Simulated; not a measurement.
# ClH₃OSSi: single points with varied inputs

Aim: run ClH₃OSSi under a spread of inputs, and see what each costs and gives.

Method: the settings change from run to run; program: unnamed code, Gaussian basis.

## 1. The molecule

The structure was relaxed beforehand with PBE0-D4 in a triple-zeta def2 set.

7 atoms, charge 0, spin multiplicity 1.

Atoms are counted from 1 here; the program's logs count them from 0.

Bond lengths: O1–Si2 1.628 Å, O1–H5 0.960 Å, Si2–S3 2.127 Å, Si2–Cl4 2.054 Å, Si2–H6 1.471 Å, S3–H7 1.343 Å. Angles: Si2–O1–H5 118.1°, O1–Si2–S3 108.5°, O1–Si2–Cl4 112.5°, O1–Si2–H6 105.9°, S3–Si2–Cl4 108.5°, S3–Si2–H6 114.2°, Cl4–Si2–H6 107.3°, Si2–S3–H7 93.9°.

As a file:

```xyz
7

O     0.04783    1.59834   -0.51104
Si    0.10937    0.21862    0.35026
S     0.85326   -1.32783   -0.90639
Cl   -1.73407   -0.34747    1.05772
H    -0.42673    1.58897   -1.34508
H     0.95686    0.50849    1.51757
H     0.25488   -2.30713   -0.20866
```

## 2. rPW86-PBE/STO-3G

Set apart from the defaults: charge +1, multiplicity 2, atoms shaken by 0.08 Å, finite nuclei, high accuracy.

in.yaml reads:

```yaml
crystal:
  periodic: [false, false, false]
  atoms:
    - {symbol: O, position_ang: [0.144075, 1.659874, -0.397283]}
    - {symbol: Si, position_ang: [0.080155, 0.321863, 0.294576]}
    - {symbol: S, position_ang: [0.835266, -1.280105, -0.914626]}
    - {symbol: Cl, position_ang: [-1.705953, -0.415124, 1.173391]}
    - {symbol: H, position_ang: [-0.485922, 1.522677, -1.336244]}
    - {symbol: H, position_ang: [0.852351, 0.400588, 1.462193]}
    - {symbol: H, position_ang: [0.162402, -2.147424, -0.375976]}
basis:
  gaussian: {orbitals: STO-3G, nuclear_model: gaussian}
total_charge: 1
magnetization: {spin_polarized: true, initial_magnetization: 1}
hamiltonian: {xc: {name: rPW86-PBE}}
accuracy: high
```

Started as:

```
> dft run in.yaml --threads 2 --pin off --events-out ev --progress --plain --max-ram 4352MiB
```

The log of the run:

```text
Functional definition: rPW86-PBE
  name "rPW86-PBE"
  cite "Murray, Lee & Langreth, J. Chem. Theory Comput. 5, 2754 (2009) doi:10.1021/ct900365q"
  cite "Perdew, Burke & Ernzerhof, Phys. Rev. Lett. 77, 3865 (1996) doi:10.1103/PhysRevLett.77.3865"
  parent pbe
  exchange = rpw86_x
  correlation = pbe_c
692 factors; integrals over basis functions are off by at most 2.7e-8 eV
mean field evaluation 1: about -32971.1819 eV, gradient 2.7e1 eV
mean field evaluation 2: about -32910.8363 eV, gradient 1.0e2 eV
mean field evaluation 4: about -32975.6377 eV, gradient 1.3e1 eV
mean field evaluation 8: about -32977.1487 eV, gradient 3.8e0 eV
mean field evaluation 16: about -32977.2741 eV, gradient 2.5e0 eV
mean field evaluation 32: about -32976.3598 eV, gradient 9.1e0 eV
mean field evaluation 64: about -32977.3034 eV, gradient 8.9e-1 eV
mean field -32977.39115196 eV, -1211.8967719561 hartree, gradient 2.4e-8 eV, S^2 0.751053; 8 other end points of the search recorded, 0 dependent functions left out
reference -32977.39116041 eV, -1211.8967722664 hartree; 29, 28 occupied and 6, 7 virtual orbitals, 692 factors
Total energy: -32977.39116041 eV, -1211.8967722664 hartree
```

Run time: 15 s. Hardware: 2 threads of Arm Neoverse V1, shared host; peak memory 0.46 GiB.

⟨S²⟩ 0.751.

## 3. RPA/def2-TZVPD

This run has coordinates scaled by 1.05, finite nuclei.

in.yaml reads:

```yaml
crystal:
  periodic: [false, false, false]
  atoms:
    - {symbol: O, position_ang: [0.050223, 1.678259, -0.536591]}
    - {symbol: Si, position_ang: [0.114834, 0.229554, 0.367776]}
    - {symbol: S, position_ang: [0.895926, -1.394216, -0.951712]}
    - {symbol: Cl, position_ang: [-1.820769, -0.364845, 1.110611]}
    - {symbol: H, position_ang: [-0.448067, 1.668420, -1.412328]}
    - {symbol: H, position_ang: [1.004698, 0.533914, 1.593452]}
    - {symbol: H, position_ang: [0.267624, -2.422486, -0.219088]}
basis:
  gaussian: {orbitals: def2-TZVPD, nuclear_model: gaussian}
hamiltonian: {xc: {name: r2SCAN}}
correlation: {method: rpa}
```

The command is unchanged.

The log of the run:

```text
Functional definition: r2SCAN
  name "r2SCAN"
  cite "Furness, Kaplan, Ning, Perdew & Sun, J. Phys. Chem. Lett. 11, 8208 (2020) doi:10.1021/acs.jpclett.0c02405"
  cite "Furness, Kaplan, Ning, Perdew & Sun, J. Phys. Chem. Lett. 11, 9248 (2020) doi:10.1021/acs.jpclett.0c03077"
  parent r2scan
  parameter k0 = 0.174
  parameter k1 = 0.065
  parameter a1 = 4.9479
  exchange = r2scan_x(k0 = k0, k1 = k1, a1 = a1)
  correlation = r2scan_c
1291 factors; integrals over basis functions are off by at most 1.2e-3 eV
mean field evaluation 1: about -33328.2526 eV, gradient 5.7e1 eV
mean field evaluation 2: about -33328.2491 eV, gradient 5.7e1 eV
mean field evaluation 4: about -33333.0425 eV, gradient 1.5e1 eV
mean field evaluation 8: about -33333.6404 eV, gradient 8.7e-1 eV
mean field evaluation 16: about -33333.6417 eV, gradient 3.0e-4 eV
mean field -33333.64167781 eV, -1224.9887373058 hartree, gradient 7.4e-6 eV, S^2 0.000000; 0 other end points of the search recorded, 0 dependent functions left out
16 core orbitals not correlated: weight in the atoms' cores, before any rotation towards them, 1.000 or more for the frozen orbitals, at most 0.000 for the correlated occupied ones
reference -33272.25317040 eV, -1222.7327512690 hartree; 13, 13 occupied and 173, 173 virtual orbitals, 1291 factors
Total energy: -33303.07795497 eV, -1223.8655412081 hartree
```

Wall time 14 s (2 threads of Arm Neoverse V1, shared host); peak memory 0.44 GiB.

## 4. CAM-B3LYP/cc-pVTZ

Set apart from the defaults: charge +1, multiplicity 2, a grid of angular degree 47.

in.yaml reads:

```yaml
crystal:
  periodic: [false, false, false]
  atoms:
    - {symbol: O, position_ang: [0.047832, 1.598342, -0.511039]}
    - {symbol: Si, position_ang: [0.109366, 0.218623, 0.350263]}
    - {symbol: S, position_ang: [0.853263, -1.327825, -0.906393]}
    - {symbol: Cl, position_ang: [-1.734066, -0.347472, 1.057724]}
    - {symbol: H, position_ang: [-0.426730, 1.588971, -1.345075]}
    - {symbol: H, position_ang: [0.956855, 0.508490, 1.517573]}
    - {symbol: H, position_ang: [0.254880, -2.307130, -0.208656]}
basis:
  gaussian: {orbitals: cc-pVTZ, final_grid: {core_spheres: 20, valence_spheres: 16, degree: 47}}
total_charge: 1
magnetization: {spin_polarized: true, initial_magnetization: 1}
hamiltonian: {xc: {name: CAM-B3LYP}}
```

Same command.

The log of the run:

```text
Functional definition: CAM-B3LYP
  name "CAM-B3LYP"
  cite "Yanai, Tew & Handy, Chem. Phys. Lett. 393, 51 (2004) doi:10.1016/j.cplett.2004.06.011"
  cite "Iikura, Tsuneda, Yanai & Hirao, J. Chem. Phys. 115, 3540 (2001) doi:10.1063/1.1383587"
  cite "Becke, Phys. Rev. A 38, 3098 (1988) doi:10.1103/PhysRevA.38.3098"
  cite "Lee, Yang & Parr, Phys. Rev. B 37, 785 (1988) doi:10.1103/PhysRevB.37.785"
  cite "Vosko, Wilk & Nusair, Can. J. Phys. 58, 1200 (1980) doi:10.1139/p80-159"
  parameter alpha = 0.19
  parameter beta = 0.46
  parameter omega = 0.33/bohr
  parameter ac = 0.81
  # Exact exchange under (alpha + beta erf(omega r))/r, Becke's under what is left of 1/r.
  exchange = (1 - alpha - beta)*b88_x + beta*b88_x_sr(omega) + alpha*exact_x + beta*exact_x_lr(omega)
  correlation = (1 - ac)*vwn5_c + ac*lyp_c
1203 factors; their error is unknown
243 factors; integrals over basis functions are off by at most 1.2e-5 eV
mean field evaluation 1: about -33318.0614 eV, gradient 5.3e1 eV
mean field evaluation 2: about -33286.7143 eV, gradient 9.5e1 eV
mean field evaluation 4: about -33327.1534 eV, gradient 4.6e0 eV
mean field evaluation 8: about -33327.2448 eV, gradient 1.3e-1 eV
mean field evaluation 16: about -33327.3221 eV, gradient 5.2e-3 eV
mean field evaluation 32: about -33327.2971 eV, gradient 1.6e0 eV
mean field -33327.32209902 eV, -1224.7564970687 hartree, gradient 4.1e-5 eV, S^2 0.754834; 4 other end points of the search recorded, 0 dependent functions left out
reference -33327.32221707 eV, -1224.7565014070 hartree; 29, 28 occupied and 145, 146 virtual orbitals, 1203 factors
Total energy: -33327.32221707 eV, -1224.7565014070 hartree
```

Run time: 18 s. Hardware: 2 threads of Arm Neoverse V1, shared host; peak memory 0.68 GiB.

⟨S²⟩ 0.755.

## 5. BHLYP/6-31++G**

Set apart from the defaults: atoms shaken by 0.08 Å, relativity set to none.

in.yaml reads:

```yaml
crystal:
  periodic: [false, false, false]
  atoms:
    - {symbol: O, position_ang: [0.165108, 1.656557, -0.488092]}
    - {symbol: Si, position_ang: [0.099243, 0.223541, 0.248037]}
    - {symbol: S, position_ang: [0.823460, -1.342310, -1.030833]}
    - {symbol: Cl, position_ang: [-1.755428, -0.499111, 1.076428]}
    - {symbol: H, position_ang: [-0.333345, 1.574260, -1.377378]}
    - {symbol: H, position_ang: [0.983603, 0.453827, 1.528537]}
    - {symbol: H, position_ang: [0.355258, -2.404605, -0.406343]}
basis:
  gaussian: {orbitals: "6-31++G**"}
hamiltonian: {xc: {name: BHLYP}, pseudopotentials: {relativity: none}}
output: {forces: true}
```

Launched as before.

The log of the run:

```text
Functional definition: BHLYP
  name "BHLYP"
  cite "Becke, J. Chem. Phys. 98, 1372 (1993) doi:10.1063/1.464304"
  cite "Becke, Phys. Rev. A 38, 3098 (1988) doi:10.1103/PhysRevA.38.3098"
  cite "Lee, Yang & Parr, Phys. Rev. B 37, 785 (1988) doi:10.1103/PhysRevB.37.785"
  parameter a = 0.5
  exchange = (1 - a)*b88_x + a*exact_x
  correlation = lyp_c
915 factors; integrals over basis functions are off by at most 9.0e-4 eV
mean field evaluation 1: about -33328.2348 eV, gradient 4.6e1 eV
mean field evaluation 2: about -33326.1632 eV, gradient 5.8e1 eV
mean field evaluation 4: about -33331.9981 eV, gradient 1.3e0 eV
mean field evaluation 8: about -33332.2770 eV, gradient 1.5e-1 eV
mean field evaluation 16: about -33332.2772 eV, gradient 7.0e-5 eV
mean field -33332.27717279 eV, -1224.9385926713 hartree, gradient 7.0e-5 eV, S^2 0.000000; 0 other end points of the search recorded, 0 dependent functions left out
the calculation of the forces begins
reference -33332.27739049 eV, -1224.9386006713 hartree; 29, 29 occupied and 77, 77 virtual orbitals, 915 factors
Total energy: -33332.27739049 eV, -1224.9386006713 hartree
Atom 0 at     0.165108     1.656557    -0.488092 Å, force    -2.122323    -0.304955    -3.334320 eV/Å
Atom 1 at     0.099243     0.223541     0.248037 Å, force     0.853495    -1.432902     3.391376 eV/Å
Atom 2 at     0.823460    -1.342310    -1.030833 Å, force     0.227529     0.784165    -0.469914 eV/Å
Atom 3 at    -1.755428    -0.499111     1.076428 Å, force     0.951442     0.708427    -0.731389 eV/Å
Atom 4 at    -0.333345     1.574260    -1.377378 Å, force     1.442408     0.817072     2.231102 eV/Å
Atom 5 at     0.983603     0.453827     1.528537 Å, force    -1.020136    -0.369591    -1.475196 eV/Å
Atom 6 at     0.355258    -2.404605    -0.406343 Å, force    -0.332415    -0.202215     0.388340 eV/Å
Dipole moment:     0.006378    -0.065408    -0.260600 e Å
```

Wall time 3 s (2 threads of Arm Neoverse V1, shared host).

Largest force 3.964 eV/Å, dipole 1.29 D.

## 6. wB97X/x2c-TZVPPall

Options: charge +1, multiplicity 2, restricted open-shell orbitals, finite nuclei, the search for lower states set to off.

in.yaml reads:

```yaml
crystal:
  periodic: [false, false, false]
  atoms:
    - {symbol: O, position_ang: [0.047832, 1.598342, -0.511039]}
    - {symbol: Si, position_ang: [0.109366, 0.218623, 0.350263]}
    - {symbol: S, position_ang: [0.853263, -1.327825, -0.906393]}
    - {symbol: Cl, position_ang: [-1.734066, -0.347472, 1.057724]}
    - {symbol: H, position_ang: [-0.426730, 1.588971, -1.345075]}
    - {symbol: H, position_ang: [0.956855, 0.508490, 1.517573]}
    - {symbol: H, position_ang: [0.254880, -2.307130, -0.208656]}
basis:
  gaussian: {orbitals: x2c-TZVPPall, nuclear_model: gaussian}
total_charge: 1
magnetization: {spin_polarized: false, initial_magnetization: 1}
hamiltonian: {xc: {name: wB97X}}
scf: {lower_state_search: off}
```

Launched as before.

The log of the run:

```text
Functional definition: wB97X
  name "wB97X"
  cite "Chai & Head-Gordon, J. Chem. Phys. 128, 084106 (2008) doi:10.1063/1.2834918"
  cite "Becke, J. Chem. Phys. 107, 8554 (1997) doi:10.1063/1.475007"
  parameter omega = 0.3/bohr
  parameter cx = 0.157706
  parameter cx1 = 0.726479
  parameter cx2 = 1.04760
  parameter cx3 = -5.70635
  parameter cx4 = 13.2794
  parameter css1 = -4.33879
  parameter css2 = 18.2308
  parameter css3 = -31.7430
  parameter css4 = 17.2901
  parameter cos1 = 2.37031
  parameter cos2 = -11.3995
  parameter cos3 = 6.58405
  parameter cos4 = -3.78132
  # The coefficients of nought are those of the uniform gas.
  exchange = spin_sum(e_x_unif_sr(omega)*poly(b97_u_x, 1 - cx, cx1, cx2, cx3, cx4)) + cx*exact_x_sr(omega)
      + exact_x_lr(omega)
  correlation = spin_sum(e_c_pw_same_spin*poly(b97_u_same, 1, css1, css2, css3, css4))
      + integral(e_c_pw_opposite_spin*poly(b97_u_opposite, 1, cos1, cos2, cos3, cos4))
these checks for a lower state are left out or cut short: stability, starts, cluster_reference, orbital_swaps, neighbouring_geometries, increment
1231 factors; their error is unknown
228 factors; integrals over basis functions are off by at most 1.8e-5 eV
mean field evaluation 1: about -33404.0448 eV, gradient 7.1e1 eV
mean field evaluation 2: about -33383.6005 eV, gradient 1.1e2 eV
mean field evaluation 4: about -33412.3515 eV, gradient 9.9e0 eV
mean field evaluation 8: about -33412.5857 eV, gradient 2.3e-1 eV
mean field evaluation 16: about -33412.6225 eV, gradient 1.0e-3 eV
mean field -33412.62254430 eV, -1227.8912306141 hartree, gradient 4.2e-6 eV, S^2 0.750000; 0 other end points of the search recorded, 0 dependent functions left out
reference -33412.62251651 eV, -1227.8912295929 hartree; 29, 28 occupied and 170, 171 virtual orbitals, 1231 factors
Total energy: -33412.62251651 eV, -1227.8912295929 hartree
Relativity: scalar
Checks for a lower state left out: stability, starts, cluster_reference, orbital_swaps, neighbouring_geometries, increment
```

It took 12 s on 2 threads of Arm Neoverse V1, shared host; peak memory 0.64 GiB.

## 7. B97M-V/x2c-TZVPPall

This run has multiplicity 3.

Changes to in.yaml since step 6:

```diff
@@ -11,6 +11,5 @@
 basis:
-  gaussian: {orbitals: x2c-TZVPPall, nuclear_model: gaussian}
-total_charge: 1
-magnetization: {spin_polarized: false, initial_magnetization: 1}
-hamiltonian: {xc: {name: wB97X}}
-scf: {lower_state_search: off}
+  gaussian: {orbitals: x2c-TZVPPall}
+magnetization: {spin_polarized: true, initial_magnetization: 2}
+hamiltonian: {xc: {name: B97M-V}}
+output: {forces: true}
```

Launched as before.

The log of the run:

```text
Functional definition: B97M-V
  name "B97M-V"
  cite "Mardirossian & Head-Gordon, J. Chem. Phys. 142, 074111 (2015) doi:10.1063/1.4907719"
  cite "Becke, J. Chem. Phys. 107, 8554 (1997) doi:10.1063/1.475007"
  cite "Vydrov & Van Voorhis, J. Chem. Phys. 133, 244103 (2010) doi:10.1063/1.3521275"
  # Of w^i u^j: cxij and so on, Table III.
  parameter cx00 = 1.000
  parameter cx01 = 1.308
  parameter cx02 = 1.901
  parameter cx10 = 0.416
  parameter cx11 = 3.070
  parameter css00 = 1.000
  parameter css02 = -1.855
  parameter css10 = -5.668
  parameter css32 = -20.497
  parameter css42 = -20.364
  parameter cos00 = 1.000
  parameter cos01 = 1.573
  parameter cos03 = -6.298
  parameter cos10 = 2.535
  parameter cos32 = -6.427
  parameter b = 6.0
  parameter c = 0.01
  gx(w, u) = cx00 + cx01*u + cx02*u^2 + (cx10 + cx11*u)*w
  gss(w, u) = css00 + css02*u^2 + css10*w + (css32*w^3 + css42*w^4)*u^2
  gos(w, u) = cos00 + cos01*u + cos03*u^3 + cos10*w + cos32*w^3*u^2
  exchange = spin_sum(e_x_unif_s*gx(b97_w, b97_u_x))
  correlation = spin_sum(e_c_pw_mod_same_spin*gss(b97_w, b97_u_same))
      + integral(e_c_pw_mod_opposite_spin*gos(b97_w_opposite, b97_u_opposite)) + vv10(b, c)
1219 factors; their error is unknown
mean field evaluation 1: about -33402.2971 eV, gradient 4.1e1 eV
mean field evaluation 2: about -33350.9796 eV, gradient 1.1e2 eV
mean field evaluation 4: about -33399.0082 eV, gradient 3.3e1 eV
mean field evaluation 8: about -33408.5209 eV, gradient 1.3e0 eV
mean field evaluation 16: about -33408.5075 eV, gradient 3.4e-3 eV
mean field evaluation 32: about -33406.2220 eV, gradient 9.4e0 eV
mean field -33408.50749103 eV, -1227.7400051955 hartree, gradient 1.8e-5 eV, S^2 2.006103; 6 other end points of the search recorded, 0 dependent functions left out
the calculation of the forces begins
reference -33408.50754791 eV, -1227.7400072860 hartree; 30, 28 occupied and 169, 171 virtual orbitals, 1219 factors
Total energy: -33408.50754791 eV, -1227.7400072860 hartree
Relativity: scalar
Atom 0 at     0.047832     1.598342    -0.511039 Å, force    -0.199092    -0.220749     0.056682 eV/Å
Atom 1 at     0.109366     0.218623     0.350263 Å, force    -0.133318     0.988126     0.618474 eV/Å
Atom 2 at     0.853263    -1.327825    -0.906393 Å, force     2.228119     2.338909    -2.481049 eV/Å
Atom 3 at    -1.734066    -0.347472     1.057724 Å, force    -0.376455    -0.037378    -0.064026 eV/Å
Atom 4 at    -0.426730     1.588971    -1.345075 Å, force     0.044730     0.014879     0.020106 eV/Å
Atom 5 at     0.956855     0.508490     1.517573 Å, force     0.296575    -0.037557    -0.159337 eV/Å
Atom 6 at     0.254880    -2.307130    -0.208656 Å, force    -1.860558    -3.046230     2.009149 eV/Å
Dipole moment:     0.101072    -0.039755    -0.308188 e Å
```

It took 40 s on 2 threads of Arm Neoverse V1, shared host; peak memory 0.53 GiB.

Largest force 4.096 eV/Å, dipole 1.57 D, ⟨S²⟩ 2.006.

## 8. r2SCAN0/def2-SVP

Options: charge +1, multiplicity 2, D3(BJ) with three-body dispersion.

Changes to in.yaml since step 7:

```diff
@@ -11,5 +11,5 @@
 basis:
-  gaussian: {orbitals: x2c-TZVPPall}
-magnetization: {spin_polarized: true, initial_magnetization: 2}
-hamiltonian: {xc: {name: B97M-V}}
-output: {forces: true}
+  gaussian: {orbitals: def2-SVP}
+total_charge: 1
+magnetization: {spin_polarized: true, initial_magnetization: 1}
+hamiltonian: {xc: {name: r2SCAN0}, dispersion: d3bjatm}
```

The command is unchanged.

The log of the run:

```text
Functional definition: r2SCAN0
  name "r2SCAN0"
  cite "Bursch, Neugebauer, Ehlert & Grimme, J. Chem. Phys. 156, 134105 (2022) doi:10.1063/5.0086040"
  cite "Furness, Kaplan, Ning, Perdew & Sun, J. Phys. Chem. Lett. 11, 8208 (2020) doi:10.1021/acs.jpclett.0c02405"
  cite "Furness, Kaplan, Ning, Perdew & Sun, J. Phys. Chem. Lett. 11, 9248 (2020) doi:10.1021/acs.jpclett.0c03077"
  parent r2scan
  parameter a = 0.25
  parameter k0 = 0.174
  parameter k1 = 0.065
  parameter a1 = 4.9479
  exchange = (1 - a)*r2scan_x(k0 = k0, k1 = k1, a1 = a1) + a*exact_x
  correlation = r2scan_c
770 factors; integrals over basis functions are off by at most 1.1e-3 eV
mean field evaluation 1: about -33301.4805 eV, gradient 4.6e1 eV
mean field evaluation 2: about -33258.4374 eV, gradient 1.0e2 eV
mean field evaluation 4: about -33309.3635 eV, gradient 3.9e0 eV
mean field evaluation 8: about -33309.5077 eV, gradient 1.4e-1 eV
mean field evaluation 16: about -33309.5081 eV, gradient 3.9e-3 eV
mean field evaluation 32: about -33309.5081 eV, gradient 1.7e-5 eV
mean field -33309.50813099 eV, -1224.1018458183 hartree, gradient 1.7e-5 eV, S^2 0.756354; 4 other end points of the search recorded, 0 dependent functions left out
reference -33309.50813768 eV, -1224.1018460642 hartree; 29, 28 occupied and 54, 55 virtual orbitals, 770 factors
Total energy: -33309.57013903 eV, -1224.1041245718 hartree
```

Wall time 10 s (2 threads of Arm Neoverse V1, shared host).

⟨S²⟩ 0.756.

## 9. PBEsol/def2-TZVP

Options: D3(BJ) dispersion.

Changes to in.yaml since step 8:

```diff
@@ -11,5 +11,3 @@
 basis:
-  gaussian: {orbitals: def2-SVP}
-total_charge: 1
-magnetization: {spin_polarized: true, initial_magnetization: 1}
-hamiltonian: {xc: {name: r2SCAN0}, dispersion: d3bjatm}
+  gaussian: {orbitals: def2-TZVP}
+hamiltonian: {xc: {name: PBEsol}, dispersion: d3bj}
```

Same command.

The log of the run:

```text
Functional definition: PBEsol
  name "PBEsol"
  cite "Perdew et al., Phys. Rev. Lett. 100, 136406 (2008) doi:10.1103/PhysRevLett.100.136406"
  cite "Perdew, Burke & Ernzerhof, Phys. Rev. Lett. 77, 3865 (1996) doi:10.1103/PhysRevLett.77.3865"
  parent pbesol
  exchange = pbesol_x
  correlation = pbesol_c
1052 factors; their error is unknown
mean field evaluation 1: about -33257.5954 eV, gradient 6.1e1 eV
mean field evaluation 2: about -33226.2328 eV, gradient 1.4e2 eV
mean field evaluation 4: about -33263.7289 eV, gradient 7.3e0 eV
mean field evaluation 8: about -33263.8403 eV, gradient 1.5e-1 eV
mean field evaluation 16: about -33263.8272 eV, gradient 7.4e-5 eV
mean field -33263.82717682 eV, -1222.4231017162 hartree, gradient 7.6e-5 eV, S^2 0.000000; 0 other end points of the search recorded, 0 dependent functions left out
reference -33263.82721289 eV, -1222.4231030419 hartree; 29, 29 occupied and 131, 131 virtual orbitals, 1052 factors
Total energy: -33263.90734730 eV, -1222.4260479271 hartree
```

Wall time 2 s (2 threads of Arm Neoverse V1, shared host).

## 10. All runs side by side

```
              level  charge  multiplicity  geometry  functions  energy (eV)  time
   rPW86-PBE/STO-3G       1             2    shaken         35   -32977.391  15 s
     RPA/def2-TZVPD       0             1    scaled        202   -33303.078  14 s
  CAM-B3LYP/cc-pVTZ       1             2   relaxed        174   -33327.322  18 s
    BHLYP/6-31++G**       0             1    shaken        106   -33332.277   3 s
 wB97X/x2c-TZVPPall       1             2   relaxed        199   -33412.623  12 s
B97M-V/x2c-TZVPPall       0             3   relaxed        199   -33408.508  40 s
   r2SCAN0/def2-SVP       1             2   relaxed         83   -33309.570  10 s
   PBEsol/def2-TZVP       0             1   relaxed        160   -33263.907   2 s
```

## 11. Outcome

| quantity | value |
| --- | --- |
| runs | 8 |
| quickest | PBEsol/def2-TZVP, 2 s |
| slowest | B97M-V/x2c-TZVPPall, 40 s |

The runs differ in state or geometry as well as level, so their energies can't be set against each other. Run time spans a factor of 20, from PBEsol/def2-TZVP to B97M-V/x2c-TZVPPall. The jobs differ in tasks and options as well as level.
